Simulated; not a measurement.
# CdAsP: from the listed structure to its properties, part 2 of 3

This session takes CdAsP and sets out to find the equilibrium cell and see whether it has a gap, which orbitals make up the states near it and how charge is shared.

DFT r2SCAN, scalar-relativistic, plane waves, PAW.

### Step 3. Relaxing cell and atoms

File input.yaml:

```yaml
crystal:
  lattice:
    - [-2.320982, 3.932303, 4.061461]
    - [2.320982, -3.932303, 4.061461]
    - [2.320982, 3.932303, -4.061461]
  atoms:
    - { symbol: Cd, position: [0.25, 0.38941, 0.13941] }
    - { symbol: Cd, position: [0.75, 0.11059, 0.36059] }
    - { symbol: P, position: [0.573703, 0.823703, 0.75] }
    - { symbol: P, position: [0.926297, 0.676297, 0.25] }
    - { symbol: As, position: [0.935653, 0.75, 0.685653] }
    - { symbol: As, position: [0.564347, 0.25, 0.814347] }
basis:
  ecutwfc: 500
kpoints:
  mp_grid: { grid: [8, 8, 8] }
hamiltonian:
  xc: r2scan
scf:
  occupations: { method: gaussian, width: 0.02 }
output:
  forces: true
  stress: true
  eigenvalues: true
  write_density: true
  write_potential: true
  elf: true
  volumetric_format: npy
relax:
  adjacent_minimum: "off"
  f_tol: 0.005
  max_steps: 80
  cell: { stress_tol: 0.05 }
```

Run with:

```sh
> dft run input.yaml --threads 1 --pin off --max-ram 2560MiB --backend cpu --events-out ev --progress --plain --runs-dir out
```

The log of the run:

```text
Warning: RAYON_NUM_THREADS=1 ignored (pool sized by the plan → 1); use --threads N
Engine: dft, aarch64-unknown-linux-gnu
Pseudopotentials: kind: paw
Pseudopotential: Cd, paw, valence charge 20, recommended cutoff 500 eV (meta_gga), Cd.paw
Pseudopotential: P, paw, valence charge 5, recommended cutoff 500 eV (meta_gga), P.paw
Pseudopotential: As, paw, valence charge 15, recommended cutoff 500 eV (meta_gga), As.paw
Functional definition: r2SCAN
  parameter k0 = 0.174
  parameter k1 = 0.065
  parameter a1 = 4.9479
  exchange = r2scan_x(k0 = k0, k1 = k1, a1 = a1)
  correlation = r2scan_c
Crystal: 6 atoms, lattice volume = 148.273 Å³
Basis set: ecut = 500 eV, 3773 PW (Γ), exchange–correlation on 180×180×180 points (64 copies of the dense FFT grid, shifted against one another)
Bands: 48, of which v1, the nominal top of the filled ones, is band 40 counted from 1 (39 counted from 0)
Symmetry: 4 space group operations
Space group: I212121 (ITA 24), of the structure as read, at distance tolerance 5.3e-5 Å
k-points: 95 of 512 (time reversal used)
Non-local potential: Cd, projectors of the file, l = 0: 3, l = 1: 2, l = 2: 2, l = 3: 1
Non-local potential: P, projectors of the file, l = 0: 2, l = 1: 2, l = 2: 2
Non-local potential: As, projectors of the file, l = 0: 2, l = 1: 2, l = 2: 3, l = 3: 1
PAW form: soft (Blöchl's): semilocal exchange-correlation on the pseudo side does not see the compensation charge
PAW frozen core: Cd, regenerated for the run's functional (the file was generated under x = pbe(κ = 0.804, μ = 0.2195149727645171), c = pbe(β = 0.06672455060314922))
PAW frozen core: P, regenerated for the run's functional (the file was generated under x = pbe(κ = 0.804, μ = 0.2195149727645171), c = pbe(β = 0.06672455060314922))
PAW frozen core: As, regenerated for the run's functional (the file was generated under x = pbe(κ = 0.804, μ = 0.2195149727645171), c = pbe(β = 0.06672455060314922))
PAW one-centre angular grid: Cd, 590 points (default); XC on 160 Gauss nodes
PAW one-centre angular grid: P, 302 points (default); XC on 160 Gauss nodes
PAW one-centre angular grid: As, 590 points (default); XC on 160 Gauss nodes
Initial density: superposition of atomic densities (neutral atoms: chi_scale 0, normalization atom), corrected by the library's trained network
Initial wavefunctions: pseudopotential atomic-orbital guess
Functional: x = r2scan, c = r2scan; τ floored in thin density (d = 2e-4 eV/Å³)
SCF iter   1: F=—  HF=-27784.676398 eV  |F-HF|=—  |Δ(HF+E_count)|=         —  Δρ=5.51e-3  dr2=4.52e-2  dr2_τ=3.08e-2  ethr=1.77e-3  ⟨swp⟩=7.2  Hψ=18060  notcnv=0  defer=2
preconditioner: auto → Resta (q_TF=auto, 2.462 Å⁻¹)  ε∞=4.6  [insulator: Δε(μ)=0.732 eV  Ē_g=10.723 eV  σ=0.020 eV  W_gap=1.00  n_scr=40 (ndim 8)  ℏωp=20.2 eV  f_vac=0.099  D(μ)=0.00/eV (n_scr^D=0)  ε∞_Penn≈4.6]
SCF iter   2: F=—  HF=-27784.695109 eV  |F-HF|=—  |Δ(HF+E_count)|=   1.87e-2  Δρ=2.87e-3  dr2=6.92e-3  dr2_τ=8.68e-4  ethr=5.65e-5  ⟨swp⟩=3.0  Hψ=9436  notcnv=0  defer=220
SCF iter   3: F=—  HF=-27784.696386 eV  |F-HF|=—  |Δ(HF+E_count)|=   1.28e-3  Δρ=1.24e-3  dr2=1.48e-3  dr2_τ=1.07e-4  ethr=8.65e-6  ⟨swp⟩=2.1  Hψ=5677  notcnv=0  defer=220
SCF iter   4: F=—  HF=-27784.696880 eV  |F-HF|=—  |Δ(HF+E_count)|=   4.94e-4  Δρ=2.22e-4  dr2=1.01e-4  dr2_τ=3.11e-6  ethr=1.85e-6  ⟨swp⟩=2.0  Hψ=6479  notcnv=0  defer=220
SCF iter   5: F=—  HF=-27784.696903 eV  |F-HF|=—  |Δ(HF+E_count)|=   2.25e-5  Δρ=7.51e-5  dr2=1.22e-5  dr2_τ=2.24e-7  ethr=1.26e-7  ⟨swp⟩=2.0  Hψ=7380  notcnv=0  defer=220
SCF iter   6: F=—  HF=-27784.696879 eV  |F-HF|=—  |Δ(HF+E_count)|=   2.36e-5  Δρ=2.97e-5  dr2=1.45e-6  dr2_τ=4.87e-8  ethr=1.53e-8  ⟨swp⟩=2.0  Hψ=6375  notcnv=0  defer=220
SCF iter   7: F=—  HF=-27784.696879 eV  |F-HF|=—  |Δ(HF+E_count)|=   3.42e-7  Δρ=8.76e-6  dr2=1.71e-7  dr2_τ=4.76e-9  ethr=1.82e-9  ⟨swp⟩=2.0  Hψ=7948  notcnv=0  defer=220
SCF iter   8: F=-27784.696880 eV  HF=-27784.696880 eV  |F-HF|=3.65e-9  |Δ(HF+E_count)|=   6.99e-8  Δρ=2.06e-6  dr2=9.51e-9  dr2_τ=5.29e-10  ethr=1.25e-10  ⟨swp⟩=15.2  Hψ=30889  notcnv=0
SCF 1 converged in 8 iterations: F = -27784.696880 eV  dr2 = 9.51e-9
relax step   1: F+E_penalty+E_count = -27784.69687952 eV  Δ(F+E_penalty+E_count) = +0.000e0 eV  max|allowed force component| = 2.163e-1 eV/Å  Δτ_max = 0.0000 Å  P = -1.875 GPa  Ω = 148.273 Å³  (8 SCF iters, dr2 threshold 1.00e-7 eV, accepted)
Crystal: 6 atoms, lattice volume = 141.257 Å³
Basis set: ecut = 500 eV, 3573 PW (Γ), exchange–correlation on 180×180×180 points (64 copies of the dense FFT grid, shifted against one another)
Initial density: handed on by an earlier stage of this run
Initial wavefunctions: those handed on with the density
iter 1 solved again at ethr=1.39e-5 eV; its pass at ethr=3.10e-3 eV (dr2=1.11e-2 eV) is discarded
SCF iter   1: F=—  HF=-27784.454936 eV  |F-HF|=—  |Δ(HF+E_count)|=         —  Δρ=3.15e-3  dr2=1.16e-2  dr2_τ=2.84e-1  ethr=1.39e-5  ⟨swp⟩=3.0  Hψ=23127  notcnv=0
preconditioner: auto → Resta (q_TF=auto, 2.482 Å⁻¹)  ε∞=4.6  [insulator: Δε(μ)=0.769 eV  Ē_g=10.867 eV  σ=0.020 eV  W_gap=1.00  n_scr=36 (ndim 8)  ℏωp=20.7 eV  f_vac=0.088  D(μ)=0.00/eV (n_scr^D=0)  ε∞_Penn≈4.6]
SCF iter   2: F=—  HF=-27784.721414 eV  |F-HF|=—  |Δ(HF+E_count)|=   2.66e-1  Δρ=1.63e-3  dr2=2.78e-3  dr2_τ=1.71e-4  ethr=1.39e-5  ⟨swp⟩=3.3  Hψ=10291  notcnv=0
SCF iter   3: F=—  HF=-27784.721666 eV  |F-HF|=—  |Δ(HF+E_count)|=   2.52e-4  Δρ=9.05e-4  dr2=8.58e-4  dr2_τ=3.55e-5  ethr=3.47e-6  ⟨swp⟩=3.0  Hψ=7376  notcnv=0
SCF iter   4: F=—  HF=-27784.721940 eV  |F-HF|=—  |Δ(HF+E_count)|=   2.74e-4  Δρ=1.78e-4  dr2=4.64e-5  dr2_τ=2.33e-6  ethr=1.07e-6  ⟨swp⟩=2.8  Hψ=8610  notcnv=0
SCF iter   5: F=—  HF=-27784.721883 eV  |F-HF|=—  |Δ(HF+E_count)|=   5.72e-5  Δρ=5.55e-5  dr2=4.50e-6  dr2_τ=2.20e-7  ethr=5.80e-8  ⟨swp⟩=2.0  Hψ=7600  notcnv=0
SCF iter   6: F=-27784.721885 eV  HF=-27784.721885 eV  |F-HF|=5.87e-8  |Δ(HF+E_count)|=   1.93e-6  Δρ=2.14e-5  dr2=5.44e-7  dr2_τ=2.33e-8  ethr=7.50e-10  ⟨swp⟩=12.3  Hψ=44786  notcnv=0
SCF 2 converged in 6 iterations: F = -27784.721885 eV  dr2 = 5.44e-7
  Residual-converged pass: ⟨swp⟩=1.1  Hψ=4966  notcnv=0  max |occ|·‖R‖ = 7.1e-9 eV (tolerance 1.0e-8 eV)  dr2=5.44e-7  dr2_τ=2.33e-8  dr2_onsite=3.65e-7  max |Δocc| = 3.6e-214
relax step   2: F+E_penalty+E_count = -27784.72188459 eV  Δ(F+E_penalty+E_count) = -2.501e-2 eV  max|allowed force component| = 9.312e-2 eV/Å  Δτ_max = 0.0339 Å  P = +0.589 GPa  Ω = 141.257 Å³  energy of the carried Pulay correction = +1.651e-3 eV  (6 SCF iters, dr2 threshold 6.00e-7 eV, accepted)
Crystal: 6 atoms, lattice volume = 143.395 Å³
Basis set: ecut = 500 eV, 3625 PW (Γ), exchange–correlation on 180×180×180 points (64 copies of the dense FFT grid, shifted against one another)
iter 1 solved again at ethr=2.32e-6 eV; its pass at ethr=3.10e-3 eV (dr2=1.86e-3 eV) is discarded
SCF iter   1: F=—  HF=-27784.704497 eV  |F-HF|=—  |Δ(HF+E_count)|=         —  Δρ=1.19e-3  dr2=1.92e-3  dr2_τ=2.75e-2  ethr=2.32e-6  ⟨swp⟩=3.0  Hψ=22197  notcnv=0
preconditioner: auto → Resta (q_TF=auto, 2.475 Å⁻¹)  ε∞=4.6  [insulator: Δε(μ)=0.838 eV  Ē_g=10.812 eV  σ=0.020 eV  W_gap=1.00  n_scr=40 (ndim 8)  ℏωp=20.6 eV  f_vac=0.094  D(μ)=0.00/eV (n_scr^D=0)  ε∞_Penn≈4.6]
SCF iter   2: F=—  HF=-27784.729316 eV  |F-HF|=—  |Δ(HF+E_count)|=   2.48e-2  Δρ=5.49e-4  dr2=3.04e-4  dr2_τ=2.62e-5  ethr=2.32e-6  ⟨swp⟩=2.7  Hψ=9374  notcnv=0
SCF iter   3: F=—  HF=-27784.729292 eV  |F-HF|=—  |Δ(HF+E_count)|=   2.35e-5  Δρ=3.08e-4  dr2=1.00e-4  dr2_τ=4.32e-6  ethr=3.80e-7  ⟨swp⟩=3.0  Hψ=8637  notcnv=0
SCF iter   4: F=—  HF=-27784.729336 eV  |F-HF|=—  |Δ(HF+E_count)|=   4.43e-5  Δρ=6.42e-5  dr2=5.68e-6  dr2_τ=4.63e-7  ethr=1.25e-7  ⟨swp⟩=2.8  Hψ=7999  notcnv=0
SCF iter   5: F=-27784.729339 eV  HF=-27784.729339 eV  |F-HF|=3.64e-7  |Δ(HF+E_count)|=   2.34e-6  Δρ=1.81e-5  dr2=4.52e-7  dr2_τ=2.33e-8  ethr=7.50e-10  ⟨swp⟩=12.2  Hψ=41354  notcnv=0
SCF 3 converged in 5 iterations: F = -27784.729339 eV  dr2 = 4.52e-7
  Residual-converged pass: ⟨swp⟩=1.0  Hψ=4948  notcnv=0  max |occ|·‖R‖ = 7.1e-9 eV (tolerance 1.0e-8 eV)  dr2=4.52e-7  dr2_τ=2.33e-8  dr2_onsite=1.03e-7  max |Δocc| = 9.0e-188
relax step   3: F+E_penalty+E_count = -27784.72933920 eV  Δ(F+E_penalty+E_count) = -7.455e-3 eV  max|allowed force component| = 2.688e-2 eV/Å  Δτ_max = 0.0142 Å  P = -0.021 GPa  Ω = 143.395 Å³  energy of the carried Pulay correction = +1.139e-3 eV  (5 SCF iters, dr2 threshold 6.00e-7 eV, accepted)
[... 10 lines left out ...]
relax step   4: F+E_penalty+E_count = -27784.73028902 eV  Δ(F+E_penalty+E_count) = -9.498e-4 eV  max|allowed force component| = 1.044e-2 eV/Å  Δτ_max = 0.0117 Å  P = -0.027 GPa  Ω = 143.445 Å³  energy of the carried Pulay correction = +1.127e-3 eV  (6 SCF iters, dr2 threshold 4.52e-8 eV, accepted)
[... 12 lines left out ...]
relax step   5: F+E_penalty+E_count = -27784.73098764 eV  Δ(F+E_penalty+E_count) = -6.986e-4 eV  max|allowed force component| = 1.557e-2 eV/Å  Δτ_max = 0.0156 Å  P = +0.009 GPa  Ω = 143.235 Å³  energy of the carried Pulay correction = +1.177e-3 eV  (7 SCF iters, dr2 threshold 4.88e-8 eV, accepted)
[... 9 lines left out ...]
relax step   6: F+E_penalty+E_count = -27784.73102527 eV  Δ(F+E_penalty+E_count) = -3.764e-5 eV  max|allowed force component| = 8.505e-4 eV/Å  Δτ_max = 0.0011 Å  P = -0.002 GPa  Ω = 143.204 Å³  energy of the carried Pulay correction = +1.185e-3 eV  (5 SCF iters, dr2 threshold 1.52e-8 eV, accepted)
Initial wavefunctions: pseudopotential atomic-orbital guess (no wavefunctions were taken with the density)
iter 1 solved again at ethr=7.48e-8 eV; its pass at ethr=3.10e-3 eV (dr2=5.98e-5 eV) is discarded
SCF iter   1: F=—  HF=-27784.730005 eV  |F-HF|=—  |Δ(HF+E_count)|=         —  Δρ=4.94e-5  dr2=4.05e-7  dr2_τ=6.79e-6  ethr=7.48e-8  ⟨swp⟩=4.2  Hψ=31073  notcnv=0
SCF iter   2: F=—  HF=-27784.729997 eV  |F-HF|=—  |Δ(HF+E_count)|=   7.91e-6  Δρ=2.55e-5  dr2=1.09e-7  dr2_τ=1.23e-7  ethr=5.06e-10  ⟨swp⟩=2.9  Hψ=8719  notcnv=0
SCF iter   3: F=—  HF=-27784.729998 eV  |F-HF|=—  |Δ(HF+E_count)|=   4.14e-7  Δρ=2.57e-6  dr2=1.72e-9  dr2_τ=1.63e-9  ethr=1.36e-10  ⟨swp⟩=2.0  Hψ=8170  notcnv=0
SCF iter   4: F=—  HF=-27784.729998 eV  |F-HF|=—  |Δ(HF+E_count)|=   4.38e-9  Δρ=6.24e-7  dr2=2.71e-10  dr2_τ=6.78e-11  ethr=2.15e-12  ⟨swp⟩=2.0  Hψ=8363  notcnv=0
SCF iter   5: F=-27784.729998 eV  HF=-27784.729998 eV  |F-HF|=2.18e-11  |Δ(HF+E_count)|=  4.04e-10  Δρ=1.55e-7  dr2=4.05e-11  dr2_τ=6.42e-12  ethr=1.00e-12  ⟨swp⟩=8.4  Hψ=23707  notcnv=0
SCF 7 converged in 5 iterations: F = -27784.729998 eV  dr2 = 4.05e-11
relax step   7: F+E_penalty+E_count = -27784.72999772 eV  Δ(F+E_penalty+E_count) = +1.028e-3 eV  max|allowed force component| = 8.512e-4 eV/Å  Δτ_max = 0.0000 Å  P = -0.007 GPa  Ω = 143.204 Å³  stress off target by 1.35e-2 GPa  SCF on the basis re-selected at this cell (its energy is not comparable with the rows above)  (5 SCF iters)
basis re-selected at this cell: Δ(F+E_penalty+E_count) = +1.028e-3 eV, ΔP = -0.005 GPa vs the last step (what re-selecting the basis moved, of the pressure what is left beyond the Pulay correction that the steps carried, after the strain that the cell walked since its last selection, with what the two solves' SCF thresholds leave and, on support functions, any second-order correction that the steps lacked; it is no measure of the basis error at this ecutwfc). This SCF's stress stands 1.35e-2 GPa from its target on what of the cell is left free (relax.cell.stress_tol is 5.00e-2 GPa) and its largest allowed force component is 8.51e-4 eV/Å (relax.f_tol is 5.00e-3 eV/Å): within both
SCF converged after 5 iterations
Free energy (F): -27784.729998 eV
Harris-Foulkes:  -27784.729998 eV  (|F-HF|=2.18e-11)
Internal energy: -27784.729998 eV  (E = F + TS)
E sigma→0 (E₀):  -27784.729998 eV
Fermi energy:    8.613293 eV
--- Per-component energies (eV) ---
  E_band       = -1566.460615
  E_kinetic    = 1355.588244
  E_local      = -11878.618512  (includes V_loc(G=0)·N_el)
  E_nonlocal   = -1205.347157
  E_hartree    = 5799.726452
  E_xc         = -601.729626
  E_vxc        = -790.953663  (∫ρ·V_xc dr)
  E_paw        = -13058.006299  (= ΣΔE_a)
  E_vpaw       = -696.214524  (= ΣTr[D̂ρ^β])
  E_aug_tail   = 0.000000  (compensation charges beyond the density's cutoff)
  E_vtau       = 49.632349  (kinetic-family band-sum trace: ∫τ·v_τ [+ j·A + Jᵃ·Aᵃ] dr)
  E_ewald      = -8192.117059
  E_core_change = -4.226041  (= ΣΔE_core)
  E_smearing   = -0.000000  (= −TS)
  E_closure    = 0.000000  (closes the sum)
  Σ components = -27784.729998   (vs F -27784.729998, Δ=0.00e0)
--- Forces (eV/Å), atoms counted from 1 ---
  atom   1  Cd    -0.00008070     0.00000000     0.00000000
  atom   2  Cd     0.00008070     0.00000000     0.00000000
  atom   3  P      0.00000000     0.00000000    -0.00085115
  atom   4  P      0.00000000     0.00000000     0.00085115
  atom   5  As     0.00000000    -0.00031570     0.00000000
  atom   6  As    -0.00000000     0.00031570     0.00000000
  max |Σ_I F_I| component: 2.08e-17 eV/Å
--- Stress (GPa, compression-positive) ---
       -0.007387       0.000000       0.000000
        0.000000      -0.013467       0.000000
        0.000000       0.000000       0.000124
  P = ⅓ Tr σ = -0.0069 GPa (-0.069 kbar)
--- Band table (eV; the first three rows and the last of 95) ---
  k-point 0: bands = ["-96.9341", "-96.9341", "-57.0969", "-57.0969", "-57.0785", "-57.0785", "-57.0708", "-57.0705", "-27.7980", "-27.7950", "-27.7921", "-27.7917", "-27.7390", "-27.7382", "-27.6886", "-27.6880", "-27.6841", "-27.6823", "-5.7682", "-2.8612", "-2.4197", "-0.7941", "-0.5637", "-0.5615", "-0.4945", "-0.4226", "-0.3506", "-0.2924", "-0.2839", "-0.2405", "-0.1211", "1.9403", "2.7191", "3.7335", "5.2950", "5.3024", "5.9371", "6.1404", "7.2615", "7.3215", "9.0251", "11.2888", "11.9689", "12.0191", "12.9148", "13.0928", "13.4209", "14.2670"]
  k-point 1: bands = ["-96.9341", "-96.9341", "-57.0969", "-57.0969", "-57.0785", "-57.0785", "-57.0708", "-57.0706", "-27.7979", "-27.7951", "-27.7921", "-27.7917", "-27.7390", "-27.7381", "-27.6885", "-27.6881", "-27.6840", "-27.6824", "-5.6752", "-3.2019", "-2.1490", "-0.7927", "-0.6318", "-0.5257", "-0.4250", "-0.4194", "-0.3623", "-0.3009", "-0.2781", "-0.2206", "-0.0430", "1.6184", "2.8789", "3.7973", "4.6543", "5.4516", "5.7629", "6.2150", "7.1383", "7.7205", "9.8114", "11.0615", "11.6313", "12.3357", "12.7199", "13.4429", "13.8164", "14.0261"]
  k-point 2: bands = ["-96.9342", "-96.9341", "-57.0969", "-57.0969", "-57.0785", "-57.0785", "-57.0707", "-57.0706", "-27.7975", "-27.7954", "-27.7921", "-27.7918", "-27.7389", "-27.7381", "-27.6885", "-27.6881", "-27.6838", "-27.6826", "-5.4126", "-3.6796", "-1.8691", "-0.8423", "-0.6119", "-0.4558", "-0.4337", "-0.3786", "-0.3614", "-0.3208", "-0.2687", "-0.1222", "0.0327", "1.0402", "3.0516", "3.7775", "4.5380", "4.7827", "5.8282", "6.3244", "7.2666", "8.0004", "10.8418", "11.2144", "11.5067", "11.9114", "12.4322", "13.4601", "13.6324", "14.2422"]
  k-point 94: bands = ["-96.9342", "-96.9341", "-57.0970", "-57.0968", "-57.0785", "-57.0785", "-57.0708", "-57.0705", "-27.7979", "-27.7950", "-27.7919", "-27.7919", "-27.7387", "-27.7385", "-27.6885", "-27.6882", "-27.6840", "-27.6824", "-5.2846", "-3.3575", "-2.9785", "-1.0579", "-0.6889", "-0.4203", "-0.4154", "-0.3930", "-0.3572", "-0.3520", "-0.3434", "-0.0739", "-0.0533", "1.2815", "3.9132", "3.9426", "4.2814", "6.3900", "7.1067", "7.4191", "7.5503", "8.2015", "9.6283", "10.3148", "10.3176", "11.5116", "11.5636", "12.0338", "12.0744", "14.8849"]
--- Relaxed structure (6 steps of the walk, 6 accepted, 1 SCFs on fresh bases) ---
  F+E_penalty+E_count = -27784.72999772 eV   max|allowed force component| = 8.512e-4 eV/Å   (the final SCF, on the basis selected at the relaxed cell)
  cell:  # Å, volume = 143.2041 Å³
    - [-2.298403990141641, 3.8141609079371066, 4.083851748105867]
    - [2.298403990141641, -3.8141609079371066, 4.083851748105867]
    - [2.298403990141641, 3.8141609079371066, -4.083851748105867]
  atoms:
    - { symbol: Cd, position: [0.24999999999999997, 0.3850143893198418, 0.1350143893198418] }
    - { symbol: Cd, position: [0.7499999999999999, 0.11498561068015811, 0.3649856106801582] }
    - { symbol: P, position: [0.5785906232367379, 0.8285906232367379, 0.75] }
    - { symbol: P, position: [0.9214093767632618, 0.6714093767632618, 0.25] }
    - { symbol: As, position: [0.9419937522894962, 0.75, 0.6919937522894963] }
    - { symbol: As, position: [0.5580062477105034, 0.24999999999999994, 0.8080062477105036] }
```

It took 19 min on 1 thread of Arm Neoverse V1, shared host; peak memory 1.1 GiB.

The steps of the relaxation:

| step | energy from step 1 (eV/cell) | largest force component (eV/Å) | pressure (GPa) | volume (Å³) |
| --- | --- | --- | --- | --- |
| 1 | 0.0000 | 0.2163 | -1.87 | 148.27 |
| 2 | -0.0250 | 0.0931 | 0.59 | 141.26 |
| 3 | -0.0325 | 0.0269 | -0.02 | 143.40 |
| 4 | -0.0334 | 0.0104 | -0.03 | 143.45 |
| 5 | -0.0341 | 0.0156 | 0.01 | 143.23 |
| 6 | -0.0341 | 0.0009 | 0.00 | 143.20 |
| 7 | -0.0331 | 0.0009 | -0.01 | 143.20 |

Step 1 is the start. Step 7 repeats the geometry before it on a plane-wave basis chosen anew for that cell, so its energy need not be comparable with the rows above.

Lengths and angles in the start's conventional setting:

|  | before | after | change |
| --- | --- | --- | --- |
| a (Å) | 4.642 | 4.597 | -1.0 % |
| b (Å) | 7.865 | 7.628 | -3.0 % |
| c (Å) | 8.123 | 8.168 | +0.6 % |
| volume (Å³/atom) | 24.71 | 23.87 | -3.4 % |
| shortest distance (Å) | 2.351 | 2.329 | -0.9 % |
| space group (0.01 Å) | I2_12_12_1 | I2_12_12_1 | same |

The run keeps the 4 symmetry operations of the start, so it could not have lowered the symmetry.

Axes a, b and c in the maps are those of this run's conventional cell (a, b, c = 4.597, 7.628, 8.168 Å).

Density in a lattice plane of the grid's cell (edges 4.60 and 8.17 Å, at 0.000 of the third edge), which holds Cd.

Ten even steps from '0' (0.04 e/Å³) to '9' (24.38 e/Å³):
```
00000000001100
00000000000000
00000000000000
00003531000000
00016972000000
00003531000000
00000000000000
00000000000000
00000000001100
00000000002200
00000000001100
00000000000000
00000000000000
13530000000000
27961000000000
13530000000000
00000000000000
00000000000000
00000000001100
00000000002200
```
Columns run along the first of these edges and rows up along the second, over one cell in 14 and 20 even steps from the bottom left corner. Atoms in the plane (fractional): Cd at (0.14, 0.25), Cd at (0.36, 0.75).

ELF in the same plane.

Values, 12 rows by 6 columns:
```
0.30 0.08 0.15 0.52 0.77 0.62
0.08 0.18 0.46 0.25 0.42 0.25
0.09 0.29 0.88 0.49 0.14 0.04
0.08 0.18 0.46 0.25 0.42 0.25
0.30 0.08 0.15 0.52 0.77 0.62
0.70 0.08 0.08 0.70 0.56 0.56
0.52 0.15 0.08 0.30 0.62 0.77
0.25 0.46 0.18 0.08 0.25 0.42
0.49 0.87 0.29 0.09 0.04 0.14
0.25 0.45 0.18 0.08 0.25 0.42
0.52 0.15 0.08 0.30 0.62 0.77
0.70 0.08 0.08 0.70 0.56 0.56
```
Columns run along the first of these edges and rows up along the second, over one cell in 6 and 12 even steps from the bottom left corner. Atoms in the plane (fractional): Cd at (0.14, 0.25), Cd at (0.36, 0.75).

Both are smooth fields of the valence electrons: close to the nuclei they are not physical.

The highest ELF values outside the cores: 0.93 in the shell around P, 0.8 Å from P; 0.93 on the P–Cd line, 0.9 Å from P; 0.87 on the P–As line, 0.9 Å from P.

(Continued in part 3 of 3.)
